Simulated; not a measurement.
# C4H9ClFGaO: single points with varied inputs

How do the results and run time of C4H9ClFGaO respond when the settings are drawn wide?

Method: the settings change from run to run; program: unnamed code, Gaussian basis.

### Step 1. The geometry

The structure was relaxed beforehand with PBE0-D4 in a triple-zeta def2 set.

17 atoms, charge 0, spin multiplicity 1.

Atoms are counted from 1 here; the program's logs count them from 0.

Bond lengths: C1–C2 1.521 Å, C1–H9 1.094 Å, C1–H10 1.092 Å, C1–H11 1.092 Å, C2–C3 1.521 Å, C2–C4 1.520 Å, C2–O5 1.434 Å, C3–H12 1.092 Å, C3–H13 1.094 Å, C3–H14 1.092 Å, C4–H15 1.092 Å, C4–H16 1.091 Å, C4–H17 1.091 Å, O5–Ga6 1.756 Å, Ga6–F7 1.747 Å, Ga6–Cl8 2.107 Å. Angles: C2–C1–H9 110.8°, C2–C1–H10 110.9°, C2–C1–H11 110.2°, H9–C1–H10 107.6°, H9–C1–H11 109.0°, H10–C1–H11 108.2°, C1–C2–C3 110.8°, C1–C2–C4 110.7°, C1–C2–O5 109.6°, C3–C2–C4 110.7°, C3–C2–O5 109.6°, C4–C2–O5 105.1°, C2–C3–H12 110.2°, C2–C3–H13 110.8°, C2–C3–H14 110.9°, H12–C3–H13 109.0°, H12–C3–H14 108.2°, H13–C3–H14 107.6° and more.

### Step 2. MP2/def2-TZVPD

This run has charge +1, multiplicity 2.

File in.yaml:

```yaml
crystal:
  periodic: [false, false, false]
  atoms:
    - {symbol: C, position_ang: [0.429438, -0.710953, -1.231686]}
    - {symbol: C, position_ang: [-0.098693, -0.335376, 0.144602]}
    - {symbol: C, position_ang: [1.036513, 0.098690, 1.059549]}
    - {symbol: C, position_ang: [-0.872239, -1.490839, 0.757944]}
    - {symbol: O, position_ang: [-1.051833, 0.729405, 0.020708]}
    - {symbol: Ga, position_ang: [-0.675861, 2.313098, -0.638109]}
    - {symbol: F, position_ang: [0.924541, 2.726098, -1.203729]}
    - {symbol: Cl, position_ang: [-2.156603, 3.806178, -0.778009]}
    - {symbol: H, position_ang: [0.985349, 0.120908, -1.674885]}
    - {symbol: H, position_ang: [1.107105, -1.565431, -1.169780]}
    - {symbol: H, position_ang: [-0.397865, -0.977824, -1.893080]}
    - {symbol: H, position_ang: [0.641579, 0.407785, 2.029901]}
    - {symbol: H, position_ang: [1.592886, 0.932121, 0.619963]}
    - {symbol: H, position_ang: [1.741274, -0.719881, 1.222172]}
    - {symbol: H, position_ang: [-0.224983, -2.359985, 0.893885]}
    - {symbol: H, position_ang: [-1.275916, -1.200756, 1.729668]}
    - {symbol: H, position_ang: [-1.704672, -1.773237, 0.110906]}
basis:
  gaussian: {orbitals: def2-TZVPD}
total_charge: 1
magnetization: {spin_polarized: true, initial_magnetization: 1}
hamiltonian: {xc: {name: HF}}
correlation: {method: mp2}
output: {forces: true}
```

Started as:

```sh
$ dft run in.yaml --threads 2 --pin off --events-out ev --progress --plain --max-ram 32768MiB --backend cuda --devices 0, --max-vram 18GiB
```

The log of the run:

```text
Functional definition: HF
  name "HF"
  cite "Fock, Z. Phys. 61, 126 (1930) doi:10.1007/BF01340294"
  parent pbe
  exchange = exact_x
  correlation = 0
2733 factors; integrals over basis functions are off by at most 7.8e-4 eV
mean field evaluation 1: about -73829.5050 eV, gradient 5.3e1 eV
mean field evaluation 2: about -73829.5079 eV, gradient 5.3e1 eV
mean field evaluation 4: about -73840.5998 eV, gradient 1.7e1 eV
mean field evaluation 8: about -73842.0369 eV, gradient 2.5e-1 eV
mean field evaluation 16: about -73841.7737 eV, gradient 5.8e0 eV
mean field evaluation 32: about -73842.0382 eV, gradient 2.7e-1 eV
mean field evaluation 64: about -73843.2467 eV, gradient 1.2e-1 eV
mean field evaluation 96: about -73841.8175 eV, gradient 2.7e0 eV
mean field -73843.79205540 eV, -2713.7093049159 hartree, gradient 2.9e-6 eV, S^2 0.761708; 14 other end points of the search recorded, 0 dependent functions left out
20 core orbitals not correlated: weight in the atoms' cores, before any rotation towards them, 1.000 or more for the frozen orbitals, at most 0.000 for the correlated occupied ones
reference -73843.79205540 eV, -2713.7093049159 hartree; 29, 28 occupied and 360, 361 virtual orbitals, 2733 factors
second order -41.29672011 eV of doubles, -0.00000000 eV of singles
the calculation of the forces begins
mean field evaluation 128: about -73843.7921 eV, gradient 2.9e-6 eV
Total energy: -73885.08877551 eV, -2715.2269313882 hartree
Atom 0 at     0.429438    -0.710953    -1.231686 Å, force    -0.073023     0.819905    -1.266109 eV/Å
Atom 1 at    -0.098693    -0.335376     0.144602 Å, force    -1.225133    -1.609488     0.893236 eV/Å
Atom 2 at     1.036513     0.098690     1.059549 Å, force     0.368044     1.408698     0.400576 eV/Å
Atom 3 at    -0.872239    -1.490839     0.757944 Å, force    -0.227723    -0.034139     0.072430 eV/Å
Atom 4 at    -1.051833     0.729405     0.020708 Å, force     0.694232    -3.227041     0.957377 eV/Å
Atom 5 at    -0.675861     2.313098    -0.638109 Å, force     0.687536     4.430790    -1.747703 eV/Å
Atom 6 at     0.924541     2.726098    -1.203729 Å, force    -0.551345    -0.668881     0.380926 eV/Å
Atom 7 at    -2.156603     3.806178    -0.778009 Å, force     0.372696    -0.760298     0.171022 eV/Å
Atom 8 at     0.985349     0.120908    -1.674885 Å, force     0.069178    -0.052982    -0.057738 eV/Å
Atom 9 at     1.107105    -1.565431    -1.169780 Å, force    -0.110845     0.045379     0.410138 eV/Å
Atom 10 at    -0.397865    -0.977824    -1.893080 Å, force     0.056269    -0.071661     0.020436 eV/Å
Atom 11 at     0.641579     0.407785     2.029901 Å, force     0.051301    -0.077724     0.003333 eV/Å
Atom 12 at     1.592886     0.932121     0.619963 Å, force     0.095479    -0.018632     0.039289 eV/Å
Atom 13 at     1.741274    -0.719881     1.222172 Å, force    -0.286810    -0.189345    -0.253927 eV/Å
Atom 14 at    -0.224983    -2.359985     0.893885 Å, force     0.008440     0.107940    -0.040394 eV/Å
Atom 15 at    -1.275916    -1.200756     1.729668 Å, force     0.036195    -0.050926     0.010319 eV/Å
Atom 16 at    -1.704672    -1.773237     0.110906 Å, force     0.035510    -0.051595     0.006789 eV/Å
Dipole moment:     0.166789    -1.216887     0.385489 e Å
```

Wall time 64 s (1 × H100 (card shared with other runs) with 2 threads, shared host); peak host memory 2.3 GiB.

Largest force 4.812 eV/Å, ⟨S²⟩ 0.762.

### Step 3. RPBE/STO-3G

Options: atoms shaken by 0.15 Å, relativity set to none.

File in.yaml:

```yaml
crystal:
  periodic: [false, false, false]
  atoms:
    - {symbol: C, position_ang: [0.480497, -0.728145, -1.022930]}
    - {symbol: C, position_ang: [-0.157871, -0.300282, 0.347427]}
    - {symbol: C, position_ang: [0.686129, 0.024583, 1.094279]}
    - {symbol: C, position_ang: [-0.755113, -1.420768, 0.797961]}
    - {symbol: O, position_ang: [-1.100840, 0.747968, 0.020498]}
    - {symbol: Ga, position_ang: [-0.664415, 2.194366, -0.333132]}
    - {symbol: F, position_ang: [0.906499, 2.765278, -1.287295]}
    - {symbol: Cl, position_ang: [-2.156063, 3.709270, -0.805056]}
    - {symbol: H, position_ang: [1.178697, 0.199143, -1.692293]}
    - {symbol: H, position_ang: [1.056711, -1.642965, -1.105706]}
    - {symbol: H, position_ang: [-0.288540, -1.233984, -1.941176]}
    - {symbol: H, position_ang: [0.612792, 0.209963, 1.899566]}
    - {symbol: H, position_ang: [1.623227, 0.827563, 0.561219]}
    - {symbol: H, position_ang: [1.580486, -0.751490, 1.030344]}
    - {symbol: H, position_ang: [-0.284277, -2.372228, 0.953639]}
    - {symbol: H, position_ang: [-1.068605, -1.305135, 1.442639]}
    - {symbol: H, position_ang: [-1.487603, -1.779383, 0.390408]}
basis:
  gaussian: {orbitals: STO-3G}
hamiltonian: {xc: {name: RPBE}, pseudopotentials: {relativity: none}}
output: {forces: true}
```

Started as:

```sh
$ dft run in.yaml --threads 2 --pin off --events-out ev --progress --plain --max-ram 32768MiB --backend cpu
```

The log of the run:

```text
Functional definition: RPBE
  name "RPBE"
  cite "Hammer, Hansen & Nørskov, Phys. Rev. B 59, 7413 (1999) doi:10.1103/PhysRevB.59.7413"
  cite "Perdew, Burke & Ernzerhof, Phys. Rev. Lett. 77, 3865 (1996) doi:10.1103/PhysRevLett.77.3865"
  parameter kappa = 0.804
  parameter beta = 0.06672455060314922
  exchange = rpbe_x(kappa = kappa, mu = beta*pi^2/3)
  correlation = pbe_c(beta = beta)
845 factors; integrals over basis functions are off by at most 5.3e-5 eV
mean field evaluation 1: about -71784.2919 eV, gradient 3.2e2 eV
mean field evaluation 2: about -72589.6025 eV, gradient 1.7e2 eV
mean field evaluation 4: about -72902.2885 eV, gradient 2.0e2 eV
mean field evaluation 8: about -73043.9954 eV, gradient 1.1e2 eV
mean field evaluation 16: about -73070.5093 eV, gradient 1.6e-1 eV
mean field -73070.50944338 eV, -2685.2916930739 hartree, gradient 2.7e-5 eV, S^2 0.000000; 1 other end points of the search recorded, 0 dependent functions left out
the calculation of the forces begins
reference -73070.50947276 eV, -2685.2916941539 hartree; 49, 49 occupied and 17, 17 virtual orbitals, 845 factors
Total energy: -73070.50947276 eV, -2685.2916941539 hartree
Atom 0 at     0.480497    -0.728145    -1.022930 Å, force    -0.168573     1.027917    -8.876194 eV/Å
Atom 1 at    -0.157871    -0.300282     0.347427 Å, force   -13.582690    -3.481560   -22.534782 eV/Å
Atom 2 at     0.686129     0.024583     1.094279 Å, force    31.976509     4.208890    -6.437729 eV/Å
Atom 3 at    -0.755113    -1.420768     0.797961 Å, force    19.443091   -12.014665   -29.855987 eV/Å
Atom 4 at    -1.100840     0.747968     0.020498 Å, force    -1.313554     4.563885    -0.754742 eV/Å
Atom 5 at    -0.664415     2.194366    -0.333132 Å, force     0.344522    -1.205595    -1.182052 eV/Å
Atom 6 at     0.906499     2.765278    -1.287295 Å, force    -2.210227    -0.514363     1.349814 eV/Å
Atom 7 at    -2.156063     3.709270    -0.805056 Å, force     0.501745    -0.233784     0.045678 eV/Å
Atom 8 at     1.178697     0.199143    -1.692293 Å, force    -2.608815    -3.080496     2.870045 eV/Å
Atom 9 at     1.056711    -1.642965    -1.105706 Å, force     1.696458    -0.629616     1.714694 eV/Å
Atom 10 at    -0.288540    -1.233984    -1.941176 Å, force     1.173832     2.781062     3.158548 eV/Å
Atom 11 at     0.612792     0.209963     1.899566 Å, force    -2.662914     5.662567    23.113899 eV/Å
Atom 12 at     1.623227     0.827563     0.561219 Å, force    -3.819640    -1.357078     2.013763 eV/Å
Atom 13 at     1.580486    -0.751490     1.030344 Å, force    -1.923332     0.554204     1.120783 eV/Å
Atom 14 at    -0.284277    -2.372228     0.953639 Å, force     2.337192    -0.340009    -0.070873 eV/Å
Atom 15 at    -1.068605    -1.305135     1.442639 Å, force   -18.934234     7.969443    42.102434 eV/Å
Atom 16 at    -1.487603    -1.779383     0.390408 Å, force   -10.249370    -3.910803    -7.777299 eV/Å
Dipole moment:     0.520876    -0.921011     0.243633 e Å
```

Wall time 7 s (2 threads, shared host).

Largest force 46.847 eV/Å, dipole 5.22 D.

### Step 4. revPBE/6-31G

Options: charge +1, multiplicity 2.

File in.yaml:

```yaml
crystal:
  periodic: [false, false, false]
  atoms:
    - {symbol: C, position_ang: [0.429438, -0.710953, -1.231686]}
    - {symbol: C, position_ang: [-0.098693, -0.335376, 0.144602]}
    - {symbol: C, position_ang: [1.036513, 0.098690, 1.059549]}
    - {symbol: C, position_ang: [-0.872239, -1.490839, 0.757944]}
    - {symbol: O, position_ang: [-1.051833, 0.729405, 0.020708]}
    - {symbol: Ga, position_ang: [-0.675861, 2.313098, -0.638109]}
    - {symbol: F, position_ang: [0.924541, 2.726098, -1.203729]}
    - {symbol: Cl, position_ang: [-2.156603, 3.806178, -0.778009]}
    - {symbol: H, position_ang: [0.985349, 0.120908, -1.674885]}
    - {symbol: H, position_ang: [1.107105, -1.565431, -1.169780]}
    - {symbol: H, position_ang: [-0.397865, -0.977824, -1.893080]}
    - {symbol: H, position_ang: [0.641579, 0.407785, 2.029901]}
    - {symbol: H, position_ang: [1.592886, 0.932121, 0.619963]}
    - {symbol: H, position_ang: [1.741274, -0.719881, 1.222172]}
    - {symbol: H, position_ang: [-0.224983, -2.359985, 0.893885]}
    - {symbol: H, position_ang: [-1.275916, -1.200756, 1.729668]}
    - {symbol: H, position_ang: [-1.704672, -1.773237, 0.110906]}
basis:
  gaussian: {orbitals: 6-31G}
total_charge: 1
magnetization: {spin_polarized: true, initial_magnetization: 1}
hamiltonian: {xc: {name: revPBE}}
output: {forces: true}
```

Same command.

The log of the run:

```text
Functional definition: revPBE
  name "revPBE"
  cite "Zhang & Yang, Phys. Rev. Lett. 80, 890 (1998) doi:10.1103/PhysRevLett.80.890"
  cite "Perdew, Burke & Ernzerhof, Phys. Rev. Lett. 77, 3865 (1996) doi:10.1103/PhysRevLett.77.3865"
  parameter kappa = 1.245
  parameter beta = 0.06672455060314922
  exchange = pbe_x(kappa = kappa, mu = beta*pi^2/3)
  correlation = pbe_c(beta = beta)
1809 factors; their error is unknown
mean field evaluation 1: about -73902.3454 eV, gradient 7.9e1 eV
mean field evaluation 2: about -73672.6210 eV, gradient 2.0e2 eV
mean field evaluation 4: about -73922.8864 eV, gradient 4.8e1 eV
mean field evaluation 8: about -73932.1246 eV, gradient 1.6e0 eV
mean field evaluation 16: about -73932.0545 eV, gradient 6.7e-2 eV
mean field evaluation 32: about -73932.0546 eV, gradient 1.1e-5 eV
mean field evaluation 64: about -73931.8160 eV, gradient 1.2e-1 eV
mean field -73932.05457968 eV, -2716.9528928566 hartree, gradient 2.3e-6 eV, S^2 0.752135; 8 other end points of the search recorded, 0 dependent functions left out
the calculation of the forces begins
reference -73932.05464375 eV, -2716.9528952114 hartree; 49, 48 occupied and 65, 66 virtual orbitals, 1809 factors
Total energy: -73932.05464375 eV, -2716.9528952114 hartree
Atom 0 at     0.429438    -0.710953    -1.231686 Å, force     0.730204     0.268465    -1.731038 eV/Å
Atom 1 at    -0.098693    -0.335376     0.144602 Å, force    -1.933300    -1.843688     1.165563 eV/Å
Atom 2 at     1.036513     0.098690     1.059549 Å, force     1.369491     1.121264     0.682495 eV/Å
Atom 3 at    -0.872239    -1.490839     0.757944 Å, force     0.156061    -0.198793     0.028741 eV/Å
Atom 4 at    -1.051833     0.729405     0.020708 Å, force    -0.262974    -1.336798     0.542052 eV/Å
Atom 5 at    -0.675861     2.313098    -0.638109 Å, force     0.753851     1.670385    -0.787912 eV/Å
Atom 6 at     0.924541     2.726098    -1.203729 Å, force     0.714511    -0.117137    -0.146304 eV/Å
Atom 7 at    -2.156603     3.806178    -0.778009 Å, force    -1.203611     0.960460    -0.024168 eV/Å
Atom 8 at     0.985349     0.120908    -1.674885 Å, force     0.239935     0.223883    -0.192593 eV/Å
Atom 9 at     1.107105    -1.565431    -1.169780 Å, force     0.179375    -0.225021     0.311400 eV/Å
Atom 10 at    -0.397865    -0.977824    -1.893080 Å, force    -0.334266    -0.083049    -0.102946 eV/Å
Atom 11 at     0.641579     0.407785     2.029901 Å, force    -0.236944     0.047297     0.266575 eV/Å
Atom 12 at     1.592886     0.932121     0.619963 Å, force     0.262402     0.253555    -0.109015 eV/Å
Atom 13 at     1.741274    -0.719881     1.222172 Å, force     0.055700    -0.390025    -0.156197 eV/Å
Atom 14 at    -0.224983    -2.359985     0.893885 Å, force     0.179078    -0.242324     0.037957 eV/Å
Atom 15 at    -1.275916    -1.200756     1.729668 Å, force    -0.265683     0.038101     0.368682 eV/Å
Atom 16 at    -1.704672    -1.773237     0.110906 Å, force    -0.403829    -0.146575    -0.153293 eV/Å
Dipole moment:     0.221957    -1.142188     0.344279 e Å
```

It took 54 s on 2 threads, shared host.

Largest force 2.915 eV/Å, ⟨S²⟩ 0.752.

### Step 5. PBE/6-31G

This run has multiplicity 3, finite nuclei, a point charge of 2.00 e beside it, high accuracy.

Changes to in.yaml since step 4:

```diff
@@ -21,6 +21,5 @@
 basis:
-  gaussian: {orbitals: 6-31G}
-total_charge: 1
-magnetization: {spin_polarized: true, initial_magnetization: 1}
-hamiltonian: {xc: {name: revPBE}}
-output: {forces: true}
+  gaussian: {orbitals: 6-31G, nuclear_model: gaussian, point_charges: [{charge: 2.00, position_ang: [4.445, -0.323, -0.464]}]}
+magnetization: {spin_polarized: true, initial_magnetization: 2}
+hamiltonian: {xc: {name: PBE}}
+accuracy: high
```

Launched as before.

The log of the run:

```text
Functional definition: PBE
  name "PBE"
  cite "Perdew, Burke & Ernzerhof, Phys. Rev. Lett. 77, 3865 (1996) doi:10.1103/PhysRevLett.77.3865"
  parent pbe
  parameter kappa = 0.804
  parameter beta = 0.06672455060314922
  exchange = pbe_x(kappa = kappa, mu = beta*pi^2/3)
  correlation = pbe_c(beta = beta)
2777 factors; integrals over basis functions are off by at most 1.8e-8 eV
mean field evaluation 1: about -73898.9797 eV, gradient 6.7e1 eV
mean field evaluation 2: about -73737.5484 eV, gradient 1.8e2 eV
mean field evaluation 4: about -73913.1369 eV, gradient 4.6e1 eV
mean field evaluation 8: about -73919.7381 eV, gradient 1.7e1 eV
mean field evaluation 16: about -73922.1648 eV, gradient 6.5e0 eV
mean field evaluation 32: about -73922.4977 eV, gradient 1.9e-8 eV
mean field evaluation 64: about -73922.4957 eV, gradient 1.8e-1 eV
mean field evaluation 96: about -73919.5396 eV, gradient 3.5e0 eV
mean field evaluation 128: about -73922.3263 eV, gradient 4.5e-1 eV
mean field evaluation 160: about -73922.4877 eV, gradient 9.6e-2 eV
mean field -73922.49770116 eV, -2716.6016840490 hartree, gradient 1.9e-8 eV, S^2 2.002044; 10 other end points of the search recorded, 0 dependent functions left out
reference -73922.49770599 eV, -2716.6016842267 hartree; 50, 48 occupied and 64, 66 virtual orbitals, 2777 factors
Total energy: -73922.49770599 eV, -2716.6016842267 hartree
```

Wall time 2.5 min (2 threads, shared host).

⟨S²⟩ 2.002.

### Step 6. SPW92/def2-SVP

Set apart from the defaults: charge +1, multiplicity 2.

Changes to in.yaml since step 5:

```diff
@@ -21,5 +21,5 @@
 basis:
-  gaussian: {orbitals: 6-31G, nuclear_model: gaussian, point_charges: [{charge: 2.00, position_ang: [4.445, -0.323, -0.464]}]}
-magnetization: {spin_polarized: true, initial_magnetization: 2}
-hamiltonian: {xc: {name: PBE}}
-accuracy: high
+  gaussian: {orbitals: def2-SVP}
+total_charge: 1
+magnetization: {spin_polarized: true, initial_magnetization: 1}
+hamiltonian: {xc: {name: SPW92}}
```

Launched as before.

The log of the run:

```text
Functional definition: SPW92
  name "SPW92"
  cite "Dirac, Proc. Camb. Phil. Soc. 26, 376 (1930) doi:10.1017/S0305004100016108"
  cite "Slater, Phys. Rev. 81, 385 (1951) doi:10.1103/PhysRev.81.385"
  cite "Perdew & Wang, Phys. Rev. B 45, 13244 (1992) doi:10.1103/PhysRevB.45.13244"
  exchange = slater_x
  correlation = pw_c
1995 factors; their error is unknown
mean field evaluation 1: about -73705.1024 eV, gradient 8.6e1 eV
mean field evaluation 2: about -73294.4255 eV, gradient 2.7e2 eV
mean field evaluation 4: about -73723.3460 eV, gradient 6.5e1 eV
mean field evaluation 8: about -73739.9747 eV, gradient 9.8e0 eV
mean field evaluation 16: about -73740.6149 eV, gradient 1.8e-1 eV
mean field evaluation 32: about -73740.5211 eV, gradient 3.6e-4 eV
mean field evaluation 64: about -73740.1008 eV, gradient 2.1e0 eV
mean field evaluation 96: about -73740.4774 eV, gradient 8.3e-1 eV
mean field -73740.52112121 eV, -2709.9141680841 hartree, gradient 5.9e-6 eV, S^2 0.751587; 8 other end points of the search recorded, 0 dependent functions left out
reference -73740.52116715 eV, -2709.9141697724 hartree; 49, 48 occupied and 130, 131 virtual orbitals, 1995 factors
Total energy: -73740.52116715 eV, -2709.9141697724 hartree
```

It took 36 s on 2 threads, shared host.

⟨S²⟩ 0.752.

### Step 7. MP2/aug-cc-pVTZ

Options: atoms shaken by 0.15 Å, correlated electrons set to all.

File in.yaml:

```yaml
crystal:
  periodic: [false, false, false]
  atoms:
    - {symbol: C, position_ang: [0.244122, -0.806129, -1.260968]}
    - {symbol: C, position_ang: [-0.400381, -0.374298, 0.252460]}
    - {symbol: C, position_ang: [1.238957, 0.089802, 1.062429]}
    - {symbol: C, position_ang: [-0.737570, -1.680254, 0.594320]}
    - {symbol: O, position_ang: [-1.272806, 0.746897, 0.301672]}
    - {symbol: Ga, position_ang: [-0.457134, 2.270494, -0.656093]}
    - {symbol: F, position_ang: [0.729620, 2.871700, -1.397874]}
    - {symbol: Cl, position_ang: [-2.191879, 3.784049, -0.696051]}
    - {symbol: H, position_ang: [0.727150, 0.043884, -1.676427]}
    - {symbol: H, position_ang: [1.160856, -1.703673, -1.350639]}
    - {symbol: H, position_ang: [-0.225384, -0.903222, -1.812988]}
    - {symbol: H, position_ang: [0.412991, 0.470007, 1.731257]}
    - {symbol: H, position_ang: [1.440263, 0.937271, 0.662764]}
    - {symbol: H, position_ang: [1.876168, -0.799516, 1.264204]}
    - {symbol: H, position_ang: [-0.056100, -2.466586, 1.101612]}
    - {symbol: H, position_ang: [-1.391326, -1.337370, 1.732745]}
    - {symbol: H, position_ang: [-1.462677, -1.881117, 0.485465]}
basis:
  gaussian: {orbitals: aug-cc-pVTZ}
hamiltonian: {xc: {name: HF}}
correlation: {method: mp2, electrons: all}
```

Started as:

```sh
$ dft run in.yaml --threads 2 --pin off --events-out ev --progress --plain --max-ram 32768MiB --backend cuda --devices 0, --max-vram 18GiB
```

The log of the run:

```text
Functional definition: HF
  name "HF"
  cite "Fock, Z. Phys. 61, 126 (1930) doi:10.1007/BF01340294"
  parent pbe
  exchange = exact_x
  correlation = 0
3414 factors; integrals over basis functions are off by at most 9.8e-4 eV
mean field evaluation 1: about -73827.3569 eV, gradient 6.2e1 eV
mean field evaluation 2: about -73827.5503 eV, gradient 6.2e1 eV
mean field evaluation 4: about -73836.4391 eV, gradient 5.7e0 eV
mean field evaluation 8: about -73836.5669 eV, gradient 7.4e-1 eV
mean field evaluation 16: about -73836.5688 eV, gradient 2.6e-6 eV
mean field -73836.56881850 eV, -2713.4438558561 hartree, gradient 2.6e-6 eV, S^2 0.000000; 0 other end points of the search recorded, 0 dependent functions left out
reference -73836.56881850 eV, -2713.4438558561 hartree; 49, 49 occupied and 543, 543 virtual orbitals, 3414 factors
second order -49.65289295 eV of doubles, -0.00000000 eV of singles
Total energy: -73886.22171145 eV, -2715.2685660159 hartree
```

Wall time 13 s (1 × H100 (card shared with other runs) with 2 threads, shared host); peak host memory 1.2 GiB.

(Part 1 of 2 ends here.)

Hardware for the timed runs behind this: 2 threads (processor not recorded), plus one NVIDIA H100 GPU for 3 of the runs. Some GPUs were shared, and the program was a development build.
